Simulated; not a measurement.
# The Sr-Tl system: small convex hull, by script

A script is to give a small convex hull; the system is the Sr-Tl system.

All numbers are computed with the Python package of the program. Level of theory: DFT r2SCAN, plane waves, PAW.

## Step 1: The system

SrTl3 Pm-3m: It takes space group Pm-3m (No. 221, cubic). The conventional cell has a = 4.944 Å, b = 4.944 Å, c = 4.944 Å, α = 90.00°, β = 90.00°, γ = 90.00°. Sr (site symmetry m-3m) has 12 Tl at 3.50 Å as nearest neighbours. Around Tl (site symmetry 4/mmm) lie 4 Sr at 3.50 Å and 8 Tl at 3.50 Å.

SrTl Pm-3m: It takes space group Pm-3m (No. 221, cubic). Conventional cell: a = 4.032 Å, b = 4.032 Å, c = 4.032 Å, α = 90.00°, β = 90.00°, γ = 90.00°. Sr (site symmetry m-3m) is surrounded by 8 Tl at 3.49 Å. Around Tl (site symmetry m-3m) lie 8 Sr at 3.49 Å.

Sr Fm-3m: It takes space group Fm-3m (No. 225, cubic). The conventional cell has a = 6.085 Å, b = 6.085 Å, c = 6.085 Å, α = 90.00°, β = 90.00°, γ = 90.00°. Sr (site symmetry m-3m) is surrounded by 12 Sr at 4.30 Å.

Tl P6_3/mmc: The structure is hexagonal, space group P6_3/mmc (No. 194). Conventional cell: a = 3.456 Å, b = 3.456 Å, c = 5.525 Å, α = 90.00°, β = 90.00°, γ = 120.00°. Around Tl (site symmetry -6m2) lie 12 Tl at 3.41 to 3.46 Å.

No structure file is read: the coordinates are typed or built in the script.

## Step 2: The code

The input, run_hull.py:

```python
"""Convex hull of a few Sr-Tl phases, after relaxing atoms and volume at fixed cell shape."""

from collections import Counter

import dft as az
from ase import Atoms
import matplotlib.pyplot as plt
from pymatgen.analysis.phase_diagram import PDEntry, PhaseDiagram
from pymatgen.core import Composition

XC = "r2scan"
ECUT = 600
K_SPACING = 0.3
SMEARING = "fermi_dirac"
SIGMA = 0.1


def solve(name, crystal):
    calc = (
        crystal.calculation()
        .functional(XC)
        .basis(ECUT)
        .kpoints(spacing=K_SPACING)
        .occupations(SMEARING, width=SIGMA)
    )
    calc = calc.relax(force_tolerance=0.01, max_steps=40, fix_cell=["shape"])
    return calc.run()


def counts(outcome):
    return Counter(site.symbol for site in outcome.lattice.sites)


def main() -> None:
    phases = {}
    srtl3_pm_3m = (
        az.Lattice.cubic(4.94418734)
        .space_group(221)
        .atom("Sr", (0.0, 0.0, 0.0))
        .atom("Tl", (0.0, 0.5, 0.5))
    )
    phases["SrTl3 Pm-3m"] = srtl3_pm_3m
    atoms = Atoms(
        ["Sr", "Tl"],
        scaled_positions=[
            (0.0, 0.0, 0.0),
            (0.5, 0.5, 0.5),
        ],
        cell=[
            (4.032, 0.0, 0.0),
            (0.0, 4.032, 0.0),
            (0.0, 0.0, 4.032),
        ],
        pbc=True,
    )
    srtl_pm_3m = az.Crystal.from_ase(atoms)
    phases["SrTl Pm-3m"] = srtl_pm_3m
    atoms = Atoms(
        ["Sr"],
        scaled_positions=[
            (0.0, 0.0, 0.0),
        ],
        cell=[
            (0.0, 3.04235, 3.04235),
            (3.04235, 0.0, 3.04235),
            (3.04235, 3.04235, 0.0),
        ],
        pbc=True,
    )
    sr = az.Crystal.from_ase(atoms)
    phases["Sr"] = sr
    tl = (
        az.Lattice.from_parameters(3.456, 3.456, 5.525, alpha=90.0, beta=90.0, gamma=120.0)
        .atom("Tl", (1 / 3, 2 / 3, 0.25))
        .atom("Tl", (2 / 3, 1 / 3, 0.75))
    )
    phases["Tl"] = tl

    done = {}
    for name, crystal in phases.items():
        done[name] = solve(name, crystal)
        print(f"{name}: {done[name].report['energy_sigma0_ev']:.4f} eV, {len(done[name].lattice.sites)} atoms")

    entries = [PDEntry(Composition(dict(counts(o))), o.report["energy_sigma0_ev"], name=name) for name, o in done.items()]
    diagram = PhaseDiagram(entries)
    rows = [(e.name, e.composition.get_atomic_fraction("Tl"), diagram.get_form_energy_per_atom(e), diagram.get_e_above_hull(e)) for e in entries]
    rows.sort(key=lambda row: row[1])
    print("     phase       x(Tl)  E_form (eV/atom)  above hull (eV/atom)")
    for row in rows:
        print(f"{str(row[0]):>10}  {row[1]:10.3f}  {row[2]:16.4f}  {row[3]:20.4f}")
    print("on the hull of these phases:", ", ".join(row[0] for row in rows if row[3] < 1e-6))
    stable = [row for row in rows if row[3] < 1e-6]
    plt.figure(figsize=(4.5, 3.2))
    plt.plot([row[1] for row in stable], [row[2] for row in stable], "k-o")
    plt.plot([row[1] for row in rows], [row[2] for row in rows], "r.")
    plt.xlabel("fraction of Tl")
    plt.ylabel("formation energy (eV/atom)")
    plt.tight_layout()
    plt.savefig("hull.png", dpi=100)


if __name__ == "__main__":
    main()
```

## Step 3: What the engine is handed

The package turns the script's settings into the engine's input (first run):

```yaml
crystal:
  lattice:
    bravais: cubic
    a: 4.94418734
  space_group: 221
  atoms:
    - { symbol: Sr, position: [0.0, 0.0, 0.0] }
    - { symbol: Tl, position: [0.0, 0.5, 0.5] }
basis:
  ecutwfc: 600.0
kpoints:
  mp_grid:
    kspacing: 0.3
hamiltonian:
  xc: r2scan
scf:
  occupations:
    method: fermi_dirac
    width: 0.1
relax:
  f_tol: 0.01
  max_steps: 40
  cell:
    fix: [shape]
```

## Step 4: The run

The run is started by

```
$ python run_hull.py
```

Log:

```text
SrTl3 Pm-3m: -37932.1268 eV, 4 atoms
SrTl Pm-3m: -15014.7572 eV, 2 atoms
Sr: -3555.0953 eV, 1 atoms
Tl: -22917.1014 eV, 2 atoms
     phase       x(Tl)  E_form (eV/atom)  above hull (eV/atom)
        Sr       0.000            0.0000                0.0000
SrTl Pm-3m       0.500           -0.5556                0.0000
SrTl3 Pm-3m       0.750           -0.3448                0.0000
        Tl       1.000            0.0000                0.0000
on the hull of these phases: Sr, SrTl Pm-3m, SrTl3 Pm-3m, Tl
```

Wall time 65 s (1 thread of Arm Neoverse V1, shared host); peak memory 0.82 GiB.

## Step 5: Run by run

From the records of these 4 runs:

```tsv
run	system	space group at the end	energy (eV/atom)	from the elements (meV/atom)	final volume (Å³/atom)	pressure (GPa)	SCF cycles in all	CPU time (s)
1	SrTl3 (4 atoms)	Pm-3m	-9483.0317	-344.8	30.36	0.02	16	19
2	SrTl (2 atoms)	Pm-3m	-7507.3786	-555.6	33.73	0.01	22	18
3	Sr (1 atom)	Fm-3m	-3555.0953	0.0	56.88	0.00	21	9
4	Tl (2 atoms)	P6_3/mmc	-11458.5507	0.0	30.21	0.03	23	16
```

Energies are extrapolated to zero smearing width, as in the script. Totals carry meaning only in balanced differences at one level of theory.

## Step 6: The relaxation of run 2, step by step

Relaxation path:

| step | E - E(step 1) (eV/cell) | largest force component (eV/Å) | pressure (GPa) | volume (Å³) |
| --- | --- | --- | --- | --- |
| 1 | 0.0000 | 0.0000 | 0.95 | 65.55 |
| 2 | -0.0053 | 0.0000 | 0.17 | 67.11 |
| 3 | -0.0055 | 0.0000 | 0.01 | 67.47 |
| 4 | -0.0056 | 0.0000 | 0.01 | 67.47 |

Step 1 is the start. Step 4 repeats the geometry before it on a plane-wave basis chosen anew for that cell, so its energy need not be comparable with the rows above.

|  | before | after | change |
| --- | --- | --- | --- |
| a (Å) | 4.032 | 4.071 | +1.0 % |
| b (Å) | 4.032 | 4.071 | +1.0 % |
| c (Å) | 4.032 | 4.071 | +1.0 % |
| volume (Å³/atom) | 32.77 | 33.73 | +2.9 % |
| shortest distance (Å) | 3.492 | 3.526 | +1.0 % |
| space group (0.01 Å) | Pm-3m | Pm-3m | same |

Forces and stress were held to the start's 48 operations: a distortion of lower symmetry was not tested.

## Step 7: How the relaxation of run 4 went

Step by step:

```
step  E - E(step 1) (eV/cell)  largest force component (eV/Å)  pressure (GPa)  volume (Å³)
   1                   0.0000                          0.0000            2.02        57.15
   2                  -0.0193                          0.0000            0.25        60.00
   3                  -0.0197                          0.0000            0.03        60.42
   4                  -0.0197                          0.0000            0.03        60.42
```

Step 1 is the start. Step 4 repeats the geometry before it on a plane-wave basis chosen anew for that cell, so its energy need not be comparable with the rows above.

|  | before | after | change |
| --- | --- | --- | --- |
| a (Å) | 3.456 | 3.521 | +1.9 % |
| b (Å) | 3.456 | 3.521 | +1.9 % |
| c (Å) | 5.525 | 5.628 | +1.9 % |
| volume (Å³/atom) | 28.57 | 30.21 | +5.7 % |
| shortest distance (Å) | 3.408 | 3.472 | +1.9 % |
| space group (0.01 Å) | P6_3/mmc | P6_3/mmc | same |

The run keeps the 24 symmetry operations of the start, so it could not have lowered the symmetry.

## Step 8: Results

| quantity | value |
| --- | --- |
| on the hull of these phases | Sr, SrTl Pm-3m, SrTl3 Pm-3m, Tl |
| runs compared | 4 |
| energy of SrTl3 (run 1) from the elements | -345 meV/atom |
| energy of SrTl (run 2) from the elements | -556 meV/atom |

**Reading.** Among these few phases the hull runs through Sr, SrTl Pm-3m, SrTl3 Pm-3m, Tl; other phases, not tried, may lie lower. SrTl lies 556 meV/atom below its elements, the most of the cells tried. In run 2, the volume grew by 2.9 % over 2 moves, and the space group stayed Pm-3m. In run 4, the volume grew by 5.7 % over 2 moves, and the space group stayed P6_3/mmc. Reading the output:
- For the metals among these cells the mesh is coarse, so their volumes and pressures are rough.
- Atoms and volume are relaxed with the cell's shape held, which in cells of lower than cubic symmetry can hide stresses and shift volumes.
- Spin-orbit coupling, which matters for elements this heavy, is left out.
- Differences under about 40 meV an atom lie within the error of mesh and functional, so such verdicts may flip; only the cells listed enter the hull. Whether this is the phase that is stable at ambient conditions was not tested.
